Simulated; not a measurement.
# GeNH₂ (doublet): wB97M-V, HSE06 over a scan of the twist about Ge1–N2, cc-pVDZ

How well do these functionals follow the top wave-function level for GeNH₂ (doublet) over a scan of the twist about Ge1–N2?

The runs use an electronic-structure code, Gaussian basis; cc-pVDZ, all electrons in the functionals.

The runs, in order: wB97M-V, HSE06, at 0.0°; 12.2°; 30.0°; 43.6°; 61.7°; 75.1°; 90.0°; 120.0°; 150.0°; 180.0°.

41 further runs of the same task are left out: 18 for a known fault of the program, 4 for a mislabelled method, 14 that didn't finish, 5 set aside as unsound or not needed.

## Step 1: The system

The geometry derives from a PBE0/def2-TZVP stationary point (not a proven minimum). One half is turned about the bond named; the halves are rigid. No spin-orbit coupling is included. The filled d shell of Ge may be among the frozen orbitals whatever the setting's name suggests; the logs give the count.

4 atoms, charge 0, spin multiplicity 2.

Atoms are counted from 1 here; the program's logs count them from 0.

Bond lengths: Ge1–N2 1.713 Å, Ge1–H3 1.581 Å, N2–H4 1.013 Å. Angles: N2–Ge1–H3 106.3°, Ge1–N2–H4 127.4°.

No dispersion term is added; wB97M-V holds VV10 nonlocal correlation. HSE06 is the plane-wave form.

The geometry shown and the zero of energy belong to the point 0.0°. The yardstick, UCCSD(T), and other wave-function levels (R restricted, U unrestricted, valence and pair active spaces) come from earlier runs.

## Step 2: wB97M-V, 0.0°

Contents of in.yaml:

```yaml
crystal:
  periodic: [false, false, false]
  atoms:
    - {symbol: Ge, position_ang: [0.000000, -0.050581, 0.287692]}
    - {symbol: N, position_ang: [0.000000, 0.199167, -1.406789]}
    - {symbol: H, position_ang: [0.000000, 1.385599, 0.948607]}
    - {symbol: H, position_ang: [0.000000, -0.508046, -2.132666]}
basis:
  gaussian: {orbitals: cc-pVDZ}
magnetization: {spin_polarized: true, initial_magnetization: 1}
hamiltonian: {xc: {name: wB97M-V}}
output: {forces: true, orbitals: {seedname: orbitals}}
```

Started as:

```bash
$ dft run in.yaml --threads 1 --pin off --events-out ev --progress --plain --max-ram 2393MiB
```

The log of the run, shortened:

```text
Functional definition: wB97M-V
  name "wB97M-V"
  cite "Mardirossian & Head-Gordon, J. Chem. Phys. 144, 214110 (2016) doi:10.1063/1.4952647"
  cite "Becke, J. Chem. Phys. 107, 8554 (1997) doi:10.1063/1.475007"
  cite "Vydrov & Van Voorhis, J. Chem. Phys. 133, 244103 (2010) doi:10.1063/1.3521275"
  # Of w^i u^j: cxij and so on, Table III.
[...]
  gx(w, u) = 1 - cx + cx01*u + cx10*w
  gss(w, u) = css00 + css04*u^4 + css10*w + css20*w^2 + css43*w^4*u^3
  gos(w, u) = cos00 + cos10*w + (cos20 + cos21*u)*w^2 + (cos60 + cos61*u)*w^6
[...]
      + integral(e_c_pw_mod_opposite_spin*gos(b97_w_opposite, b97_u_opposite)) + vv10(b, c)
551 factors; integrals over basis functions are off by at most 1.2e-3 eV
152 factors; integrals over basis functions are off by at most 4.4e-6 eV
[...]
mean field -58033.88291263 eV, -2132.7058602604 hartree, gradient 3.4e-5 eV, S^2 0.763584; 1 other end points of the search recorded, 0 dependent functions left out
[...]
reference -58033.88294405 eV, -2132.7058614151 hartree; 21, 20 occupied and 30, 31 virtual orbitals, 551 factors
Total energy: -58033.88294405 eV, -2132.7058614151 hartree
Atom 0 at     0.000000    -0.050581     0.287692 Å, force    -0.000000    -0.029894     0.085589 eV/Å
Atom 1 at     0.000000     0.199167    -1.406789 Å, force    -0.000000     0.300942     0.228565 eV/Å
Atom 2 at     0.000000     1.385599     0.948607 Å, force     0.000000    -0.000057    -0.028984 eV/Å
Atom 3 at     0.000000    -0.508046    -2.132666 Å, force    -0.000000    -0.270991    -0.285170 eV/Å
Dipole moment:     0.000000    -0.210540     0.142045 e Å
```

Run time: 6.5 s. Hardware: 1 thread of Intel Xeon Platinum 8488C, shared host.

From the report: ⟨S²⟩ of the determinant 0.764 (pure doublet: 0.75).

## Step 3: wB97M-V, 12.2°

Contents of in.yaml:

```yaml
crystal:
  periodic: [false, false, false]
  atoms:
    - {symbol: Ge, position_ang: [0.001935, -0.050785, 0.287662]}
    - {symbol: N, position_ang: [0.001935, 0.198963, -1.406819]}
    - {symbol: H, position_ang: [0.001935, 1.385395, 0.948577]}
    - {symbol: H, position_ang: [-0.168286, -0.490253, -2.130044]}
basis:
  gaussian: {orbitals: cc-pVDZ}
magnetization: {spin_polarized: true, initial_magnetization: 1}
hamiltonian: {xc: {name: wB97M-V}}
output: {orbitals: {seedname: orbitals}}
```

Launched as before.

The log of the run, shortened:

```text
Functional definition: wB97M-V
  name "wB97M-V"
  cite "Mardirossian & Head-Gordon, J. Chem. Phys. 144, 214110 (2016) doi:10.1063/1.4952647"
  cite "Becke, J. Chem. Phys. 107, 8554 (1997) doi:10.1063/1.475007"
  cite "Vydrov & Van Voorhis, J. Chem. Phys. 133, 244103 (2010) doi:10.1063/1.3521275"
  # Of w^i u^j: cxij and so on, Table III.
[...]
  gx(w, u) = 1 - cx + cx01*u + cx10*w
  gss(w, u) = css00 + css04*u^4 + css10*w + css20*w^2 + css43*w^4*u^3
  gos(w, u) = cos00 + cos10*w + (cos20 + cos21*u)*w^2 + (cos60 + cos61*u)*w^6
[...]
      + integral(e_c_pw_mod_opposite_spin*gos(b97_w_opposite, b97_u_opposite)) + vv10(b, c)
551 factors; integrals over basis functions are off by at most 1.2e-3 eV
152 factors; integrals over basis functions are off by at most 4.2e-6 eV
[...]
mean field -58033.87174374 eV, -2132.7054498114 hartree, gradient 4.5e-5 eV, S^2 0.764226; 2 other end points of the search recorded, 0 dependent functions left out
reference -58033.87177513 eV, -2132.7054509648 hartree; 21, 20 occupied and 30, 31 virtual orbitals, 551 factors
Total energy: -58033.87177513 eV, -2132.7054509648 hartree
```

It took 6.5 s on 1 thread of Intel Xeon Platinum 8488C, shared host.

From the report: ⟨S²⟩ of the determinant 0.764 (pure doublet: 0.75).

From 0.0°: +1.1 kJ/mol.

## Step 4: wB97M-V, 30.0°

Contents of in.yaml:

```yaml
crystal:
  periodic: [false, false, false]
  atoms:
    - {symbol: Ge, position_ang: [0.004579, -0.051795, 0.287513]}
    - {symbol: N, position_ang: [0.004579, 0.197953, -1.406968]}
    - {symbol: H, position_ang: [0.004579, 1.384385, 0.948428]}
    - {symbol: H, position_ang: [-0.398170, -0.402497, -2.117109]}
basis:
  gaussian: {orbitals: cc-pVDZ}
magnetization: {spin_polarized: true, initial_magnetization: 1}
hamiltonian: {xc: {name: wB97M-V}}
output: {forces: true, orbitals: {seedname: orbitals}}
```

Launched as before.

The log of the run, shortened:

```text
Functional definition: wB97M-V
  name "wB97M-V"
  cite "Mardirossian & Head-Gordon, J. Chem. Phys. 144, 214110 (2016) doi:10.1063/1.4952647"
  cite "Becke, J. Chem. Phys. 107, 8554 (1997) doi:10.1063/1.475007"
  cite "Vydrov & Van Voorhis, J. Chem. Phys. 133, 244103 (2010) doi:10.1063/1.3521275"
  # Of w^i u^j: cxij and so on, Table III.
[...]
  gx(w, u) = 1 - cx + cx01*u + cx10*w
  gss(w, u) = css00 + css04*u^4 + css10*w + css20*w^2 + css43*w^4*u^3
  gos(w, u) = cos00 + cos10*w + (cos20 + cos21*u)*w^2 + (cos60 + cos61*u)*w^6
[...]
      + integral(e_c_pw_mod_opposite_spin*gos(b97_w_opposite, b97_u_opposite)) + vv10(b, c)
551 factors; integrals over basis functions are off by at most 1.2e-3 eV
152 factors; integrals over basis functions are off by at most 4.3e-6 eV
[...]
mean field -58033.81798326 eV, -2132.7034741502 hartree, gradient 8.4e-5 eV, S^2 0.766825; 2 other end points of the search recorded, 0 dependent functions left out
[...]
reference -58033.81801455 eV, -2132.7034753001 hartree; 21, 20 occupied and 30, 31 virtual orbitals, 551 factors
Total energy: -58033.81801455 eV, -2132.7034753001 hartree
Atom 0 at     0.004579    -0.051795     0.287513 Å, force    -0.088680    -0.202344     0.346170 eV/Å
Atom 1 at     0.004579     0.197953    -1.406968 Å, force    -0.182114     0.477366     0.036050 eV/Å
Atom 2 at     0.004579     1.384385     0.948428 Å, force     0.155523     0.066236    -0.049009 eV/Å
Atom 3 at    -0.398170    -0.402497    -2.117109 Å, force     0.115271    -0.341258    -0.333211 eV/Å
Dipole moment:    -0.136444    -0.165487     0.123064 e Å
```

Wall time 7.5 s (1 thread of Intel Xeon Platinum 8488C, shared host).

From the report: ⟨S²⟩ of the determinant 0.767 (pure doublet: 0.75).

From 0.0°: +6.3 kJ/mol.

## Step 5: wB97M-V, 43.6°

Contents of in.yaml:

```yaml
crystal:
  periodic: [false, false, false]
  atoms:
    - {symbol: Ge, position_ang: [0.006315, -0.053080, 0.287324]}
    - {symbol: N, position_ang: [0.006315, 0.196668, -1.407157]}
    - {symbol: H, position_ang: [0.006315, 1.383100, 0.948239]}
    - {symbol: H, position_ang: [-0.549172, -0.290741, -2.100638]}
basis:
  gaussian: {orbitals: cc-pVDZ}
magnetization: {spin_polarized: true, initial_magnetization: 1}
hamiltonian: {xc: {name: wB97M-V}}
output: {forces: true, orbitals: {seedname: orbitals}}
```

Same command.

The log of the run, shortened:

```text
Functional definition: wB97M-V
  name "wB97M-V"
  cite "Mardirossian & Head-Gordon, J. Chem. Phys. 144, 214110 (2016) doi:10.1063/1.4952647"
  cite "Becke, J. Chem. Phys. 107, 8554 (1997) doi:10.1063/1.475007"
  cite "Vydrov & Van Voorhis, J. Chem. Phys. 133, 244103 (2010) doi:10.1063/1.3521275"
  # Of w^i u^j: cxij and so on, Table III.
[...]
  gx(w, u) = 1 - cx + cx01*u + cx10*w
  gss(w, u) = css00 + css04*u^4 + css10*w + css20*w^2 + css43*w^4*u^3
  gos(w, u) = cos00 + cos10*w + (cos20 + cos21*u)*w^2 + (cos60 + cos61*u)*w^6
[...]
      + integral(e_c_pw_mod_opposite_spin*gos(b97_w_opposite, b97_u_opposite)) + vv10(b, c)
551 factors; integrals over basis functions are off by at most 1.2e-3 eV
152 factors; integrals over basis functions are off by at most 4.3e-6 eV
[...]
mean field -58033.75333029 eV, -2132.7010981974 hartree, gradient 5.4e-5 eV, S^2 0.768589; 2 other end points of the search recorded, 0 dependent functions left out
[...]
reference -58033.75336152 eV, -2132.7010993451 hartree; 21, 20 occupied and 30, 31 virtual orbitals, 551 factors
Total energy: -58033.75336152 eV, -2132.7010993451 hartree
Atom 0 at     0.006315    -0.053080     0.287324 Å, force    -0.108730    -0.360396     0.585548 eV/Å
Atom 1 at     0.006315     0.196668    -1.407157 Å, force    -0.195455     0.610456    -0.141101 eV/Å
Atom 2 at     0.006315     1.383100     0.948239 Å, force     0.199184     0.132130    -0.062623 eV/Å
Atom 3 at    -0.549172    -0.290741    -2.100638 Å, force     0.105002    -0.382190    -0.381824 eV/Å
Dipole moment:    -0.185889    -0.121615     0.107060 e Å
```

It took 7 s on 1 thread of Intel Xeon Platinum 8488C, shared host.

From the report: ⟨S²⟩ of the determinant 0.769 (pure doublet: 0.75).

From 0.0°: +12.5 kJ/mol.

## Step 6: wB97M-V, 61.7°

Contents of in.yaml:

```yaml
crystal:
  periodic: [false, false, false]
  atoms:
    - {symbol: Ge, position_ang: [0.008063, -0.055345, 0.286990]}
    - {symbol: N, position_ang: [0.008063, 0.194403, -1.407491]}
    - {symbol: H, position_ang: [0.008063, 1.380835, 0.947905]}
    - {symbol: H, position_ang: [-0.701159, -0.093717, -2.071599]}
basis:
  gaussian: {orbitals: cc-pVDZ}
magnetization: {spin_polarized: true, initial_magnetization: 1}
hamiltonian: {xc: {name: wB97M-V}}
output: {orbitals: {seedname: orbitals}}
```

The command is unchanged.

The log of the run, shortened:

```text
Functional definition: wB97M-V
  name "wB97M-V"
  cite "Mardirossian & Head-Gordon, J. Chem. Phys. 144, 214110 (2016) doi:10.1063/1.4952647"
  cite "Becke, J. Chem. Phys. 107, 8554 (1997) doi:10.1063/1.475007"
  cite "Vydrov & Van Voorhis, J. Chem. Phys. 133, 244103 (2010) doi:10.1063/1.3521275"
  # Of w^i u^j: cxij and so on, Table III.
[...]
  gx(w, u) = 1 - cx + cx01*u + cx10*w
  gss(w, u) = css00 + css04*u^4 + css10*w + css20*w^2 + css43*w^4*u^3
  gos(w, u) = cos00 + cos10*w + (cos20 + cos21*u)*w^2 + (cos60 + cos61*u)*w^6
[...]
      + integral(e_c_pw_mod_opposite_spin*gos(b97_w_opposite, b97_u_opposite)) + vv10(b, c)
551 factors; integrals over basis functions are off by at most 1.2e-3 eV
152 factors; integrals over basis functions are off by at most 4.2e-6 eV
[...]
mean field -58033.65334873 eV, -2132.6974239426 hartree, gradient 5.8e-5 eV, S^2 0.767869; 2 other end points of the search recorded, 0 dependent functions left out
reference -58033.65337986 eV, -2132.6974250869 hartree; 21, 20 occupied and 30, 31 virtual orbitals, 551 factors
Total energy: -58033.65337986 eV, -2132.6974250869 hartree
```

Run time: 6.5 s. Hardware: 1 thread of Intel Xeon Platinum 8488C, shared host.

From the report: ⟨S²⟩ of the determinant 0.768 (pure doublet: 0.75).

From 0.0°: +22.1 kJ/mol.

## Step 7: wB97M-V, 75.1°

Contents of in.yaml:

```yaml
crystal:
  periodic: [false, false, false]
  atoms:
    - {symbol: Ge, position_ang: [0.008849, -0.057311, 0.286700]}
    - {symbol: N, position_ang: [0.008849, 0.192437, -1.407781]}
    - {symbol: H, position_ang: [0.008849, 1.378869, 0.947615]}
    - {symbol: H, position_ang: [-0.769564, 0.077206, -2.046406]}
basis:
  gaussian: {orbitals: cc-pVDZ}
magnetization: {spin_polarized: true, initial_magnetization: 1}
hamiltonian: {xc: {name: wB97M-V}}
output: {orbitals: {seedname: orbitals}}
```

The command is unchanged.

The log of the run, shortened:

```text
Functional definition: wB97M-V
  name "wB97M-V"
  cite "Mardirossian & Head-Gordon, J. Chem. Phys. 144, 214110 (2016) doi:10.1063/1.4952647"
  cite "Becke, J. Chem. Phys. 107, 8554 (1997) doi:10.1063/1.475007"
  cite "Vydrov & Van Voorhis, J. Chem. Phys. 133, 244103 (2010) doi:10.1063/1.3521275"
  # Of w^i u^j: cxij and so on, Table III.
[...]
  gx(w, u) = 1 - cx + cx01*u + cx10*w
  gss(w, u) = css00 + css04*u^4 + css10*w + css20*w^2 + css43*w^4*u^3
  gos(w, u) = cos00 + cos10*w + (cos20 + cos21*u)*w^2 + (cos60 + cos61*u)*w^6
[...]
      + integral(e_c_pw_mod_opposite_spin*gos(b97_w_opposite, b97_u_opposite)) + vv10(b, c)
551 factors; integrals over basis functions are off by at most 1.2e-3 eV
152 factors; integrals over basis functions are off by at most 4.2e-6 eV
[...]
mean field -58033.58515739 eV, -2132.6949179571 hartree, gradient 6.3e-5 eV, S^2 0.765493; 2 other end points of the search recorded, 0 dependent functions left out
reference -58033.58518854 eV, -2132.6949191021 hartree; 21, 20 occupied and 30, 31 virtual orbitals, 551 factors
Total energy: -58033.58518854 eV, -2132.6949191021 hartree
```

It took 7 s on 1 thread of Intel Xeon Platinum 8488C, shared host.

From the report: ⟨S²⟩ of the determinant 0.765 (pure doublet: 0.75).

From 0.0°: +28.7 kJ/mol.

## Step 8: wB97M-V, 90.0°

Contents of in.yaml:

```yaml
crystal:
  periodic: [false, false, false]
  atoms:
    - {symbol: Ge, position_ang: [0.009157, -0.059640, 0.286357]}
    - {symbol: N, position_ang: [0.009157, 0.190108, -1.408124]}
    - {symbol: H, position_ang: [0.009157, 1.376540, 0.947272]}
    - {symbol: H, position_ang: [-0.796340, 0.279783, -2.016549]}
basis:
  gaussian: {orbitals: cc-pVDZ}
magnetization: {spin_polarized: true, initial_magnetization: 1}
hamiltonian: {xc: {name: wB97M-V}}
output: {forces: true, orbitals: {seedname: orbitals}}
```

Same command.

The log of the run, shortened:

```text
Functional definition: wB97M-V
  name "wB97M-V"
  cite "Mardirossian & Head-Gordon, J. Chem. Phys. 144, 214110 (2016) doi:10.1063/1.4952647"
  cite "Becke, J. Chem. Phys. 107, 8554 (1997) doi:10.1063/1.475007"
  cite "Vydrov & Van Voorhis, J. Chem. Phys. 133, 244103 (2010) doi:10.1063/1.3521275"
  # Of w^i u^j: cxij and so on, Table III.
[...]
  gx(w, u) = 1 - cx + cx01*u + cx10*w
  gss(w, u) = css00 + css04*u^4 + css10*w + css20*w^2 + css43*w^4*u^3
  gos(w, u) = cos00 + cos10*w + (cos20 + cos21*u)*w^2 + (cos60 + cos61*u)*w^6
[...]
      + integral(e_c_pw_mod_opposite_spin*gos(b97_w_opposite, b97_u_opposite)) + vv10(b, c)
551 factors; integrals over basis functions are off by at most 1.2e-3 eV
152 factors; integrals over basis functions are off by at most 4.2e-6 eV
[...]
mean field -58033.52812695 eV, -2132.6928221274 hartree, gradient 5.0e-5 eV, S^2 0.765188; 2 other end points of the search recorded, 0 dependent functions left out
[...]
reference -58033.52815804 eV, -2132.6928232699 hartree; 21, 20 occupied and 30, 31 virtual orbitals, 551 factors
Total energy: -58033.52815804 eV, -2132.6928232699 hartree
Atom 0 at     0.009157    -0.059640     0.286357 Å, force     0.021808    -0.790462     1.231450 eV/Å
Atom 1 at     0.009157     0.190108    -1.408124 Å, force     0.021387     0.591780    -0.654728 eV/Å
Atom 2 at     0.009157     1.376540     0.947272 Å, force     0.117357     0.346921    -0.066398 eV/Å
Atom 3 at    -0.796340     0.279783    -2.016549 Å, force    -0.160551    -0.148239    -0.510323 eV/Å
Dipole moment:    -0.268273     0.068403     0.076380 e Å
```

Wall time 7 s (1 thread of Intel Xeon Platinum 8488C, shared host).

From the report: ⟨S²⟩ of the determinant 0.765 (pure doublet: 0.75).

From 0.0°: +34.2 kJ/mol.

## Step 9: wB97M-V, 120.0°

Contents of in.yaml:

```yaml
crystal:
  periodic: [false, false, false]
  atoms:
    - {symbol: Ge, position_ang: [0.007930, -0.064170, 0.285689]}
    - {symbol: N, position_ang: [0.007930, 0.185578, -1.408792]}
    - {symbol: H, position_ang: [0.007930, 1.372010, 0.946604]}
    - {symbol: H, position_ang: [-0.689651, 0.673697, -1.958490]}
basis:
  gaussian: {orbitals: cc-pVDZ}
magnetization: {spin_polarized: true, initial_magnetization: 1}
hamiltonian: {xc: {name: wB97M-V}}
output: {orbitals: {seedname: orbitals}}
```

Launched as before.

The log of the run, shortened:

```text
Functional definition: wB97M-V
  name "wB97M-V"
  cite "Mardirossian & Head-Gordon, J. Chem. Phys. 144, 214110 (2016) doi:10.1063/1.4952647"
  cite "Becke, J. Chem. Phys. 107, 8554 (1997) doi:10.1063/1.475007"
  cite "Vydrov & Van Voorhis, J. Chem. Phys. 133, 244103 (2010) doi:10.1063/1.3521275"
  # Of w^i u^j: cxij and so on, Table III.
[...]
  gx(w, u) = 1 - cx + cx01*u + cx10*w
  gss(w, u) = css00 + css04*u^4 + css10*w + css20*w^2 + css43*w^4*u^3
  gos(w, u) = cos00 + cos10*w + (cos20 + cos21*u)*w^2 + (cos60 + cos61*u)*w^6
[...]
      + integral(e_c_pw_mod_opposite_spin*gos(b97_w_opposite, b97_u_opposite)) + vv10(b, c)
551 factors; integrals over basis functions are off by at most 1.2e-3 eV
152 factors; integrals over basis functions are off by at most 4.2e-6 eV
[...]
mean field -58033.44874623 eV, -2132.6899049395 hartree, gradient 3.1e-5 eV, S^2 0.778068; 2 other end points of the search recorded, 0 dependent functions left out
reference -58033.44877705 eV, -2132.6899060723 hartree; 21, 20 occupied and 30, 31 virtual orbitals, 551 factors
Total energy: -58033.44877705 eV, -2132.6899060723 hartree
```

Run time: 7 s. Hardware: 1 thread of Intel Xeon Platinum 8488C, shared host.

From the report: ⟨S²⟩ of the determinant 0.778 (pure doublet: 0.75).

From 0.0°: +41.9 kJ/mol.

## Step 10: wB97M-V, 150.0°

Contents of in.yaml:

```yaml
crystal:
  periodic: [false, false, false]
  atoms:
    - {symbol: Ge, position_ang: [0.004579, -0.067486, 0.285200]}
    - {symbol: N, position_ang: [0.004579, 0.182262, -1.409281]}
    - {symbol: H, position_ang: [0.004579, 1.368694, 0.946115]}
    - {symbol: H, position_ang: [-0.398170, 0.962063, -1.915988]}
basis:
  gaussian: {orbitals: cc-pVDZ}
magnetization: {spin_polarized: true, initial_magnetization: 1}
hamiltonian: {xc: {name: wB97M-V}}
output: {forces: true, orbitals: {seedname: orbitals}}
```

Launched as before.

The log of the run, shortened:

```text
Functional definition: wB97M-V
  name "wB97M-V"
  cite "Mardirossian & Head-Gordon, J. Chem. Phys. 144, 214110 (2016) doi:10.1063/1.4952647"
  cite "Becke, J. Chem. Phys. 107, 8554 (1997) doi:10.1063/1.475007"
  cite "Vydrov & Van Voorhis, J. Chem. Phys. 133, 244103 (2010) doi:10.1063/1.3521275"
  # Of w^i u^j: cxij and so on, Table III.
[...]
  gx(w, u) = 1 - cx + cx01*u + cx10*w
  gss(w, u) = css00 + css04*u^4 + css10*w + css20*w^2 + css43*w^4*u^3
  gos(w, u) = cos00 + cos10*w + (cos20 + cos21*u)*w^2 + (cos60 + cos61*u)*w^6
[...]
      + integral(e_c_pw_mod_opposite_spin*gos(b97_w_opposite, b97_u_opposite)) + vv10(b, c)
551 factors; integrals over basis functions are off by at most 1.2e-3 eV
152 factors; integrals over basis functions are off by at most 4.2e-6 eV
[...]
mean field -58033.28940698 eV, -2132.6840493300 hartree, gradient 1.2e-5 eV, S^2 0.786797; 4 other end points of the search recorded, 0 dependent functions left out
[...]
reference -58033.28943770 eV, -2132.6840504593 hartree; 21, 20 occupied and 30, 31 virtual orbitals, 551 factors
Total energy: -58033.28943770 eV, -2132.6840504593 hartree
Atom 0 at     0.004579    -0.067486     0.285200 Å, force    -0.451866    -0.697679     0.449394 eV/Å
Atom 1 at     0.004579     0.182262    -1.409281 Å, force     0.726395     0.453390     0.040566 eV/Å
Atom 2 at     0.004579     1.368694     0.946115 Å, force     0.289609     0.285355     0.012389 eV/Å
Atom 3 at    -0.398170     0.962063    -1.915988 Å, force    -0.564139    -0.041066    -0.502349 eV/Å
Dipole moment:    -0.110818     0.264874     0.143344 e Å
```

Wall time 8.5 s (1 thread of Intel Xeon Platinum 8488C, shared host).

From the report: ⟨S²⟩ of the determinant 0.787 (pure doublet: 0.75).

From 0.0°: +57.3 kJ/mol.

## Step 11: wB97M-V, 180.0°

Contents of in.yaml:

```yaml
crystal:
  periodic: [false, false, false]
  atoms:
    - {symbol: Ge, position_ang: [0.000000, -0.068699, 0.285021]}
    - {symbol: N, position_ang: [0.000000, 0.181049, -1.409460]}
    - {symbol: H, position_ang: [0.000000, 1.367481, 0.945936]}
    - {symbol: H, position_ang: [0.000000, 1.067612, -1.900431]}
basis:
  gaussian: {orbitals: cc-pVDZ}
magnetization: {spin_polarized: true, initial_magnetization: 1}
hamiltonian: {xc: {name: wB97M-V}}
output: {orbitals: {seedname: orbitals}}
```

Launched as before.

The log of the run, shortened:

```text
Functional definition: wB97M-V
  name "wB97M-V"
  cite "Mardirossian & Head-Gordon, J. Chem. Phys. 144, 214110 (2016) doi:10.1063/1.4952647"
  cite "Becke, J. Chem. Phys. 107, 8554 (1997) doi:10.1063/1.475007"
  cite "Vydrov & Van Voorhis, J. Chem. Phys. 133, 244103 (2010) doi:10.1063/1.3521275"
  # Of w^i u^j: cxij and so on, Table III.
[...]
  gx(w, u) = 1 - cx + cx01*u + cx10*w
  gss(w, u) = css00 + css04*u^4 + css10*w + css20*w^2 + css43*w^4*u^3
  gos(w, u) = cos00 + cos10*w + (cos20 + cos21*u)*w^2 + (cos60 + cos61*u)*w^6
[...]
      + integral(e_c_pw_mod_opposite_spin*gos(b97_w_opposite, b97_u_opposite)) + vv10(b, c)
551 factors; integrals over basis functions are off by at most 1.2e-3 eV
152 factors; integrals over basis functions are off by at most 4.4e-6 eV
[...]
mean field -58033.10065820 eV, -2132.6771129405 hartree, gradient 2.4e-5 eV, S^2 0.758142; 3 other end points of the search recorded, 0 dependent functions left out
reference -58033.10068909 eV, -2132.6771140758 hartree; 21, 20 occupied and 30, 31 virtual orbitals, 551 factors
Total energy: -58033.10068909 eV, -2132.6771140758 hartree
```

Run time: 10 s. Hardware: 1 thread of Intel Xeon Platinum 8488C, shared host.

From the report: ⟨S²⟩ of the determinant 0.758 (pure doublet: 0.75).

From 0.0°: +75.5 kJ/mol.

[end of part 1 of 2]
